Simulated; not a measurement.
# TePd: a relaxation

Aim: a sound relaxation of TePd. The structure is shown as the input types it.

Computed with an electronic-structure code (DFT, PBEsol, PAW with the program's default frozen-core files, scalar-relativistic; relaxation of cell and atoms, unless a step's input says otherwise).

### Step 1. The starting structure

The structure is hexagonal, space group P6_3/mmc (No. 194). The conventional cell has a = 4.152 Å, b = 4.152 Å, c = 5.672 Å, α = 90.00°, β = 90.00°, γ = 120.00°. Around Te (site symmetry -6m2) lie 6 Pd at 2.79 Å. Pd (site symmetry -3m) is surrounded by 6 Te at 2.79 Å and 2 Pd at 2.84 Å.

Structure file:

```xyz
4
Lattice="4.1521 0.0000 0.0000 -2.0761 3.5958 0.0000 0.0000 0.0000 5.6719" Properties=species:S:1:pos:R:3 pbc="T T T"
Te    0.0000    2.3972    1.4180
Te    2.0761    1.1986    4.2539
Pd    0.0000    0.0000    0.0000
Pd    0.0000    0.0000    2.8359
```

### Step 2. The calculation

File input.yaml:

```yaml
crystal:
  lattice:
    - [4.15210000002, 0.0, 0.0]
    - [-2.07605000001, 3.59582407907, 0.0]
    - [0.0, 0.0, 5.6719]
  atoms:
    - { symbol: Te, position: [0.333333333333, 0.666666666667, 0.25] }
    - { symbol: Te, position: [0.666666666667, 0.333333333333, 0.75] }
    - { symbol: Pd, position: [0.0, 0.0, 0.0] }
    - { symbol: Pd, position: [0.0, 0.0, 0.5] }
kpoints:
  mp_grid: { grid: [10, 10, 6] }
scf:
  occupations: { method: methfessel_paxton, width: 1.0 }
  max_iter: 100
hamiltonian:
  xc: pbesol
  pseudopotentials: { kind: paw }
relax:
  f_tol: 0.002
  max_steps: 80
  cell: {}
output:
  forces: true
  stress: true
```

Started as:

```sh
$ dft run input.yaml --threads 2 --pin off --max-ram 5120MiB --backend cpu --events-out ev --progress --plain --runs-dir out
```

Output:

```text
band count auto-derived: 45 (N_el = 68.0; filled up to band 34; 41 by the electrons, moments and atoms)
Engine: dft
Pseudopotentials: kind: paw
Pseudopotential: Te, paw, valence charge 16, recommended cutoff 420 eV (normal), Te.paw
Pseudopotential: Pd, paw, valence charge 18, recommended cutoff 420 eV (normal), Pd.paw
Functional definition: PBEsol
  exchange = pbesol_x
  correlation = pbesol_c
Crystal: 4 atoms, lattice volume = 84.683 Å³
Basis set: ecut = 420 eV, 1645 PW (Γ), exchange–correlation on 60×60×80 points (8 copies of the dense FFT grid, shifted against one another)
Bands: 45, of which v1, the nominal top of the filled ones, is band 34 counted from 1 (33 counted from 0)
Symmetry: 24 space group operations
Space group: P63/mmc (ITA 194), of the structure as read, at distance tolerance 4.4e-5 Å
k-points: 56 of 600
Non-local potential: Te, projectors of the file, l = 0: 2, l = 1: 2, l = 2: 2, l = 3: 2
Non-local potential: Pd, projectors of the file, l = 0: 2, l = 1: 2, l = 2: 2, l = 3: 1
PAW form: soft (Blöchl's): semilocal exchange-correlation on the pseudo side does not see the compensation charge
PAW frozen core: Te, regenerated for the run's functional, and the local potential with it (the file was generated under x = pbe(κ = 0.804, μ = 0.2195149727645171), c = pbe(β = 0.06672455060314922))
PAW frozen core: Pd, regenerated for the run's functional, and the local potential with it (the file was generated under x = pbe(κ = 0.804, μ = 0.2195149727645171), c = pbe(β = 0.06672455060314922))
PAW one-centre angular grid: Te, 590 points (default); XC on 64 Gauss nodes
PAW one-centre angular grid: Pd, 590 points (default); XC on 64 Gauss nodes
Initial density: superposition of atomic densities (neutral atoms: chi_scale 0, normalization atom), corrected by the library's trained network
Initial wavefunctions: pseudopotential atomic-orbital guess
Functional: x = pbesol(κ = 0.804, μ = 0.12345679012345678), c = pbesol(β = 0.046)
SCF iter   1: F=—  HF=-27617.827436 eV  |F-HF|=—  |Δ(HF+E_count)|=         —  Δρ=9.04e-3  dr2=7.43e-2  ethr=1.77e-3  ⟨swp⟩=7.8  Hψ=10545  notcnv=0
preconditioner: auto → LDOS  [metal: Δε(μ)=0.094 eV  Ē_g=10.495 eV  σ=1.000 eV  W_gap=0.08  n_scr=22 (ndim 8)  ℏωp=22.8 eV  f_vac=0.021  D(μ)=2.20/eV (n_scr^D=20)  β→1.0]
SCF iter   2: F=—  HF=-27617.819806 eV  |F-HF|=—  |Δ(HF+E_count)|=   7.63e-3  S|Δr|=    0.00e0  Δρ=6.09e-3  dr2=2.42e-2  ethr=1.09e-4  ⟨swp⟩=2.1  Hψ=4768  notcnv=0
SCF iter   3: F=—  HF=-27617.812150 eV  |F-HF|=—  |Δ(HF+E_count)|=   7.66e-3  S|Δr|=    0.00e0  Δρ=8.75e-4  dr2=6.97e-4  ethr=3.56e-5  ⟨swp⟩=2.0  Hψ=4215  notcnv=0
SCF iter   4: F=—  HF=-27617.812020 eV  |F-HF|=—  |Δ(HF+E_count)|=   1.30e-4  S|Δr|=    0.00e0  Δρ=7.76e-5  dr2=4.73e-6  ethr=1.03e-6  ⟨swp⟩=2.0  Hψ=3071  notcnv=0
SCF iter   5: F=—  HF=-27617.812027 eV  |F-HF|=—  |Δ(HF+E_count)|=   7.19e-6  S|Δr|=    0.00e0  Δρ=1.25e-5  dr2=8.43e-8  ethr=1.47e-10  ⟨swp⟩=3.7  Hψ=10565  notcnv=0
SCF iter   6: F=-27617.812027 eV  HF=-27617.812027 eV  |F-HF|=3.72e-9  |Δ(HF+E_count)|=   1.88e-8  S|Δr|=    0.00e0  Δρ=2.26e-6  dr2=5.34e-9  ethr=1.24e-10  ⟨swp⟩=2.0  Hψ=8551  notcnv=0
SCF 1 converged in 6 iterations: F = -27617.812027 eV  dr2 = 5.34e-9
relax step   1: F+E_penalty+E_count = -27617.81202730 eV  Δ(F+E_penalty+E_count) = +0.000e0 eV  max|allowed force component| = 4.048e-18 eV/Å  Δτ_max = 0.0000 Å  P = -0.943 GPa  Ω = 84.683 Å³  (6 SCF iters, dr2 threshold 1.00e-7 eV, accepted)
Crystal: 4 atoms, lattice volume = 82.846 Å³
Basis set: ecut = 420 eV, 1615 PW (Γ), exchange–correlation on 60×60×80 points (8 copies of the dense FFT grid, shifted against one another)
Initial density: handed on by an earlier stage of this run
Initial wavefunctions: those handed on with the density
iter 1 solved again at ethr=1.05e-5 eV; its pass at ethr=3.10e-3 eV (dr2=7.16e-3 eV) is discarded
SCF iter   1: F=—  HF=-27617.813159 eV  |F-HF|=—  |Δ(HF+E_count)|=         —  Δρ=2.67e-3  dr2=7.16e-3  ethr=1.05e-5  ⟨swp⟩=2.1  Hψ=12425  notcnv=0
preconditioner: auto → LDOS  [metal: Δε(μ)=0.016 eV  Ē_g=10.694 eV  σ=1.000 eV  W_gap=0.01  n_scr=22 (ndim 8)  ℏωp=23.1 eV  f_vac=0.016  D(μ)=2.13/eV (n_scr^D=20)  β→1.0]
SCF iter   2: F=—  HF=-27617.812048 eV  |F-HF|=—  |Δ(HF+E_count)|=   1.11e-3  S|Δr|=    0.00e0  Δρ=1.18e-3  dr2=9.13e-4  ethr=1.05e-5  ⟨swp⟩=2.0  Hψ=3170  notcnv=0
SCF iter   3: F=—  HF=-27617.811853 eV  |F-HF|=—  |Δ(HF+E_count)|=   1.95e-4  S|Δr|=    0.00e0  Δρ=3.86e-4  dr2=1.12e-4  ethr=1.34e-6  ⟨swp⟩=2.1  Hψ=4323  notcnv=0
SCF iter   4: F=—  HF=-27617.811832 eV  |F-HF|=—  |Δ(HF+E_count)|=   2.11e-5  S|Δr|=    0.00e0  Δρ=6.57e-5  dr2=3.68e-6  ethr=1.64e-7  ⟨swp⟩=2.1  Hψ=3315  notcnv=0
SCF iter   5: F=-27617.811831 eV  HF=-27617.811831 eV  |F-HF|=1.41e-8  |Δ(HF+E_count)|=   6.63e-7  S|Δr|=    0.00e0  Δρ=6.83e-6  dr2=2.57e-8  ethr=5.88e-10  ⟨swp⟩=5.0  Hψ=8241  notcnv=0
SCF 2 converged in 5 iterations: F = -27617.811831 eV  dr2 = 2.57e-8
relax step   2: F+E_penalty+E_count = -27617.81183139 eV  Δ(F+E_penalty+E_count) = +1.959e-4 eV  max|allowed force component| = 2.891e-19 eV/Å  Δτ_max = 0.0000 Å  P = +1.628 GPa  Ω = 82.846 Å³  energy of the carried Pulay correction = +5.006e-4 eV  (5 SCF iters, dr2 threshold 4.00e-7 eV, rejected (line search))
Crystal: 4 atoms, lattice volume = 84.034 Å³
Basis set: ecut = 420 eV, 1633 PW (Γ), exchange–correlation on 60×60×80 points (8 copies of the dense FFT grid, shifted against one another)
iter 1 solved again at ethr=4.57e-6 eV; its pass at ethr=3.10e-3 eV (dr2=3.11e-3 eV) is discarded
SCF iter   1: F=—  HF=-27617.817448 eV  |F-HF|=—  |Δ(HF+E_count)|=         —  Δρ=1.65e-3  dr2=3.37e-3  ethr=4.57e-6  ⟨swp⟩=2.6  Hψ=12710  notcnv=0
preconditioner: auto → LDOS  [metal: Δε(μ)=0.034 eV  Ē_g=10.612 eV  σ=1.000 eV  W_gap=0.03  n_scr=22 (ndim 8)  ℏωp=22.9 eV  f_vac=0.018  D(μ)=2.13/eV (n_scr^D=20)  β→1.0]
SCF iter   2: F=—  HF=-27617.816898 eV  |F-HF|=—  |Δ(HF+E_count)|=   5.49e-4  S|Δr|=    0.00e0  Δρ=7.36e-4  dr2=3.60e-4  ethr=4.57e-6  ⟨swp⟩=2.0  Hψ=3148  notcnv=0
SCF iter   3: F=—  HF=-27617.816828 eV  |F-HF|=—  |Δ(HF+E_count)|=   7.03e-5  S|Δr|=    0.00e0  Δρ=2.65e-4  dr2=5.36e-5  ethr=5.29e-7  ⟨swp⟩=2.0  Hψ=4322  notcnv=0
SCF iter   4: F=—  HF=-27617.816820 eV  |F-HF|=—  |Δ(HF+E_count)|=   8.20e-6  S|Δr|=    0.00e0  Δρ=4.81e-5  dr2=2.05e-6  ethr=7.89e-8  ⟨swp⟩=2.1  Hψ=3230  notcnv=0
SCF iter   5: F=—  HF=-27617.816824 eV  |F-HF|=—  |Δ(HF+E_count)|=   3.78e-6  S|Δr|=    0.00e0  Δρ=4.98e-6  dr2=1.50e-8  ethr=3.02e-9  ⟨swp⟩=2.0  Hψ=3150  notcnv=0
SCF iter   6: F=—  HF=-27617.816824 eV  |F-HF|=—  |Δ(HF+E_count)|=  4.22e-10  S|Δr|=    0.00e0  Δρ=7.43e-7  dr2=3.75e-10  ethr=2.21e-11  ⟨swp⟩=2.0  Hψ=4320  notcnv=0
SCF iter   7: F=-27617.816824 eV  HF=-27617.816824 eV  |F-HF|=3.64e-12  |Δ(HF+E_count)|=  9.46e-11  S|Δr|=    0.00e0  Δρ=1.40e-7  dr2=8.08e-12  ethr=1.00e-12  ⟨swp⟩=5.0  Hψ=8699  notcnv=0
SCF 3 converged in 7 iterations: F = -27617.816824 eV  dr2 = 8.08e-12
relax step   3: F+E_penalty+E_count = -27617.81682377 eV  Δ(F+E_penalty+E_count) = -4.796e-3 eV  max|allowed force component| = 7.083e-18 eV/Å  Δτ_max = 0.0000 Å  P = -0.086 GPa  Ω = 84.034 Å³  energy of the carried Pulay correction = +1.728e-4 eV  (7 SCF iters, accepted)
Crystal: 4 atoms, lattice volume = 83.939 Å³
Basis set: ecut = 420 eV, 1621 PW (Γ), exchange–correlation on 60×60×80 points (8 copies of the dense FFT grid, shifted against one another)
iter 1 solved again at ethr=1.67e-7 eV; its pass at ethr=3.10e-3 eV (dr2=1.13e-4 eV) is discarded
SCF iter   1: F=—  HF=-27617.817188 eV  |F-HF|=—  |Δ(HF+E_count)|=         —  Δρ=3.72e-4  dr2=2.87e-5  ethr=1.67e-7  ⟨swp⟩=3.0  Hψ=12020  notcnv=0
preconditioner: auto → LDOS  [metal: Δε(μ)=0.027 eV  Ē_g=10.608 eV  σ=1.000 eV  W_gap=0.02  n_scr=22 (ndim 8)  ℏωp=22.9 eV  f_vac=0.017  D(μ)=2.14/eV (n_scr^D=20)  β→1.0]
SCF iter   2: F=—  HF=-27617.817192 eV  |F-HF|=—  |Δ(HF+E_count)|=   4.55e-6  S|Δr|=    0.00e0  Δρ=9.69e-5  dr2=6.27e-6  ethr=4.22e-8  ⟨swp⟩=2.1  Hψ=4226  notcnv=0
SCF iter   3: F=—  HF=-27617.817191 eV  |F-HF|=—  |Δ(HF+E_count)|=   1.21e-6  S|Δr|=    0.00e0  Δρ=3.49e-5  dr2=7.60e-7  ethr=9.22e-9  ⟨swp⟩=2.0  Hψ=4326  notcnv=0
SCF iter   4: F=-27617.817191 eV  HF=-27617.817191 eV  |F-HF|=5.39e-9  |Δ(HF+E_count)|=   2.36e-7  S|Δr|=    0.00e0  Δρ=4.87e-6  dr2=9.84e-9  ethr=4.49e-10  ⟨swp⟩=4.0  Hψ=7576  notcnv=0
SCF 4 converged in 4 iterations: F = -27617.817191 eV  dr2 = 9.84e-9
relax step   4: F+E_penalty+E_count = -27617.81719063 eV  Δ(F+E_penalty+E_count) = -3.669e-4 eV  max|allowed force component| = 5.421e-18 eV/Å  Δτ_max = 0.0000 Å  P = +0.037 GPa  Ω = 83.939 Å³  energy of the carried Pulay correction = +1.957e-4 eV  (4 SCF iters, dr2 threshold 3.05e-7 eV, accepted)
Initial wavefunctions: pseudopotential atomic-orbital guess (no wavefunctions were taken with the density)
iter 1 solved again at ethr=3.20e-8 eV; its pass at ethr=3.10e-3 eV (dr2=2.18e-5 eV) is discarded
SCF iter   1: F=—  HF=-27617.816985 eV  |F-HF|=—  |Δ(HF+E_count)|=         —  Δρ=2.08e-5  dr2=6.92e-8  ethr=3.20e-8  ⟨swp⟩=4.7  Hψ=18346  notcnv=0
SCF iter   2: F=—  HF=-27617.816992 eV  |F-HF|=—  |Δ(HF+E_count)|=   6.63e-6  S|Δr|=    0.00e0  Δρ=6.54e-6  dr2=1.56e-8  ethr=1.02e-10  ⟨swp⟩=2.1  Hψ=4481  notcnv=0
SCF iter   3: F=—  HF=-27617.816992 eV  |F-HF|=—  |Δ(HF+E_count)|=   8.20e-9  S|Δr|=    0.00e0  Δρ=1.39e-6  dr2=1.19e-9  ethr=2.29e-11  ⟨swp⟩=2.0  Hψ=4434  notcnv=0
SCF iter   4: F=-27617.816992 eV  HF=-27617.816992 eV  |F-HF|=1.09e-11  |Δ(HF+E_count)|=  4.33e-10  S|Δr|=    0.00e0  Δρ=2.57e-7  dr2=3.20e-11  ethr=1.00e-12  ⟨swp⟩=3.0  Hψ=11023  notcnv=0
SCF 5 converged in 4 iterations: F = -27617.816992 eV  dr2 = 3.20e-11
relax step   5: F+E_penalty+E_count = -27617.81699154 eV  Δ(F+E_penalty+E_count) = +1.991e-4 eV  max|allowed force component| = 5.566e-18 eV/Å  Δτ_max = 0.0000 Å  P = +0.039 GPa  Ω = 83.939 Å³  stress off target by 4.02e-2 GPa  SCF on the basis re-selected at this cell (its energy is not comparable with the rows above)  (4 SCF iters)
basis re-selected at this cell: Δ(F+E_penalty+E_count) = +1.991e-4 eV, ΔP = +0.002 GPa vs the last step (what re-selecting the basis moved, of the pressure what is left beyond the Pulay correction that the steps carried, after the strain that the cell walked since its last selection, with what the two solves' SCF thresholds leave and, on support functions, any second-order correction that the steps lacked; it is no measure of the basis error at this ecutwfc). This SCF's stress stands 4.02e-2 GPa from its target on what of the cell is left free (relax.cell.stress_tol is 5.00e-2 GPa) and its largest allowed force component is 5.57e-18 eV/Å (relax.f_tol is 2.00e-3 eV/Å): within both
SCF converged after 4 iterations
Stability not checked: this state was not tested for a lower state beside it, because cold or Methfessel-Paxton smearing, or corrected tetrahedra, fill the levels in a way that the test cannot read (fill_not_monotonic; see scf.lower_state_search)
Free energy (F): -27617.816992 eV
Harris-Foulkes:  -27617.816992 eV  (|F-HF|=1.09e-11)
Internal energy: -27617.870929 eV  (E = F + TS)
E sigma→0 (E₀):  -27617.830476 eV
Entropy (-TS):   0.053937 eV (13.484 meV/atom)
Fermi energy:    14.975142 eV
--- Per-component energies (eV) ---
  E_band       = -816.684607
  E_kinetic    = 1394.050336
  E_local      = -6502.714459  (includes V_loc(G=0)·N_el)
  E_nonlocal   = -175.529999
  E_hartree    = 3261.928780
  E_xc         = -584.050006
  E_vxc        = -633.331607  (∫ρ·V_xc dr)
  E_paw        = -16541.393929  (= ΣΔE_a)
  E_vpaw       = -1423.016823  (= ΣTr[D̂ρ^β])
  E_aug_tail   = 0.000043  (compensation charges beyond the density's cutoff)
  E_ewald      = -8471.516373
  E_core_change = 1.354679  (= ΣΔE_core)
  E_smearing   = 0.053937  (= −TS)
  E_closure    = -0.000000  (closes the sum)
  Σ components = -27617.816992   (vs F -27617.816992, Δ=0.00e0)
--- Forces (eV/Å), atoms counted from 1 ---
  atom   1  Te    -0.00000000    -0.00000000     0.00000000
  atom   2  Te    -0.00000000     0.00000000     0.00000000
  atom   3  Pd     0.00000000     0.00000000    -0.00000000
  atom   4  Pd     0.00000000     0.00000000     0.00000000
  max |Σ_I F_I| component: 2.31e-18 eV/Å
--- Stress (GPa, compression-positive) ---
        0.040162       0.000000       0.000000
        0.000000       0.040162       0.000000
        0.000000       0.000000       0.035748
  P = ⅓ Tr σ = 0.0387 GPa (0.387 kbar)
--- Relaxed structure (4 steps of the walk, 3 accepted, 1 SCFs on fresh bases) ---
  F+E_penalty+E_count = -27617.81699154 eV   max|allowed force component| = 5.566e-18 eV/Å   (the final SCF, on the basis selected at the relaxed cell)
  cell:  # Å, volume = 83.9392 Å³
    - [4.159461230552708, 0.0, 0.0]
    - [-2.079730615276354, 3.6021990917151268, 0.0]
    - [0.0, 0.0, 5.602215898108617]
  atoms:
    - { symbol: Te, position: [0.33333333333333337, 0.6666666666666667, 0.25] }
    - { symbol: Te, position: [0.6666666666666667, 0.33333333333333337, 0.75] }
    - { symbol: Pd, position: [-5.482249903425499e-34, -3.562310064543604e-34, -4.421307289892652e-38] }
    - { symbol: Pd, position: [-5.482249903425499e-34, -3.562310064543604e-34, 0.5] }
```

Run time: 29 s. Hardware: 2 threads of Arm Neoverse V1, shared host; peak memory 0.47 GiB.

### Step 3. Can this be trusted?

This run ends as converged. Convergence says nothing about whether the input makes sense.

In the input, scf.occupations.method is methfessel_paxton; scf.occupations.width is 1.0. Occupations are smeared over electronvolts, wider than many features of the bands.

Run again and compare: set scf.occupations.method to fermi_dirac and scf.occupations.width to 0.1.

### Step 4. A check with that setting changed

Other changes include scf.max_iter.

input.yaml, as its differences from that of step 2:

```diff
@@ -13,4 +13,3 @@
 scf:
-  occupations: { method: methfessel_paxton, width: 1.0 }
-  max_iter: 100
+  occupations: { method: fermi_dirac, width: 0.1 }
 hamiltonian:
```

Started as:

```sh
$ dft run input.yaml --threads 2 --pin off --max-ram 5120MiB --backend cpu --events-out ev --progress --plain --runs-dir out
```

The main lines of its log:

```text
[...]
Basis set: ecut = 420 eV, 1645 PW (Γ), exchange–correlation on 60×60×80 points (8 copies of the dense FFT grid, shifted against one another)
[...]
k-points: 56 of 600
[...]
SCF iter   1: F=—  HF=-27617.884636 eV  |F-HF|=—  |Δ(HF+E_count)|=         —  Δρ=8.95e-3  dr2=7.61e-2  ethr=1.77e-3  ⟨swp⟩=6.8  Hψ=9294  notcnv=0  defer=24
preconditioner: auto → LDOS  [metal: Δε(μ)=0.094 eV  Ē_g=8.626 eV  σ=0.100 eV  W_gap=0.22  n_scr=22 (ndim 8)  ℏωp=22.8 eV  f_vac=0.021  D(μ)=2.20/eV (n_scr^D=20)  β→1.0]
SCF iter   2: F=—  HF=-27617.876968 eV  |F-HF|=—  |Δ(HF+E_count)|=   7.67e-3  Δρ=6.37e-3  dr2=2.68e-2  ethr=1.12e-4  ⟨swp⟩=2.0  Hψ=4870  notcnv=0  defer=52
[...]
relax step   1: F+E_penalty+E_count = -27617.86859544 eV  Δ(F+E_penalty+E_count) = +0.000e0 eV  max|allowed force component| = 6.361e-18 eV/Å  Δτ_max = 0.0000 Å  P = -0.764 GPa  Ω = 84.683 Å³  (6 SCF iters, dr2 threshold 1.00e-7 eV, accepted)
[...]
Basis set: ecut = 420 eV, 1621 PW (Γ), exchange–correlation on 60×60×80 points (8 copies of the dense FFT grid, shifted against one another)
[...]
relax step   2: F+E_penalty+E_count = -27617.86906381 eV  Δ(F+E_penalty+E_count) = -4.684e-4 eV  max|allowed force component| = 4.626e-18 eV/Å  Δτ_max = 0.0000 Å  P = +1.270 GPa  Ω = 83.197 Å³  energy of the carried Pulay correction = +4.026e-4 eV  (5 SCF iter
[...]
Basis set: ecut = 420 eV, 1633 PW (Γ), exchange–correlation on 60×60×80 points (8 copies of the dense FFT grid, shifted against one another)
[...]
relax step   3: F+E_penalty+E_count = -27617.87239635 eV  Δ(F+E_penalty+E_count) = -3.333e-3 eV  max|allowed force component| = 1.012e-17 eV/Å  Δτ_max = 0.0000 Å  P = +0.014 GPa  Ω = 84.085 Å³  energy of the carried Pulay correction = +1.569e-4 eV  (5 SCF iter
[...]
relax step   4: F+E_penalty+E_count = -27617.87241344 eV  Δ(F+E_penalty+E_count) = -1.708e-5 eV  max|allowed force component| = 5.493e-18 eV/Å  Δτ_max = 0.0000 Å  P = +0.003 GPa  Ω = 84.092 Å³  energy of the carried Pulay correction = +1.542e-4 eV  (4 SCF iter
[...]
SCF iter   3: F=—  HF=-27617.872258 eV  |F-HF|=—  |Δ(HF+E_count)|=   3.98e-9  Δρ=1.38e-6  dr2=1.23e-9  ethr=1.33e-11  ⟨swp⟩=2.0  Hψ=4204  notcnv=0
SCF iter   4: F=-27617.872258 eV  HF=-27617.872258 eV  |F-HF|=1.46e-11  |Δ(HF+E_count)|=  4.22e-10  Δρ=1.67e-7  dr2=1.33e-11  ethr=1.00e-12  ⟨swp⟩=3.6  Hψ=10474  notcnv=0
[...]
relax step   5: F+E_penalty+E_count = -27617.87225803 eV  Δ(F+E_penalty+E_count) = +1.554e-4 eV  max|allowed force component| = 4.337e-18 eV/Å  Δτ_max = 0.0000 Å  P = +0.004 GPa  Ω = 84.092 Å³  stress off target by 8.14e-3 GPa  SCF on the basis re-selected at 
[...]
SCF converged after 4 iterations
Free energy (F): -27617.872258 eV
[...]
E sigma→0 (E₀):  -27617.837497 eV
[...]
Fermi energy:    14.929700 eV
[...]
  P = ⅓ Tr σ = 0.0040 GPa (0.040 kbar)
--- Relaxed structure (4 steps of the walk, 4 accepted, 1 SCFs on fresh bases) ---
[...]
```

It took 21 s on 2 threads of Arm Neoverse V1, shared host; peak memory 0.46 GiB.

| run | ending | energy change | pressure (GPa) | gap (eV) | force (eV/Å) | cycles | time |
| --- | --- | --- | --- | --- | --- | --- | --- |
| first try | converged | +1.8 meV/atom (σ→0) | 0.0 | 0.00 | 0.00 | 26 | 29 s |
| second try | converged | 0 | 0.0 | 0.00 | 0.00 | 24 | 21 s |

### Step 5. What came out

```
                           quantity                      value
                          first try                  converged
                 fault in the input      smearing far too wide
                         second try                  converged
energy (zero set by the potentials)             -27617.8723 eV
                           pressure                   0.00 GPa
                    gap on the mesh  none (metal on this mesh)
                      largest force                 0.000 eV/Å
```

**Reading.** Both runs converge, but the first lies +1.8 meV/atom from the second (σ→0 energies, a poor extrapolation at such a width); in the second, the final volume goes from 83.94 to 84.09 Å³. The second, on usual settings, is the one to trust of the two, though its own convergence isn't tested here.
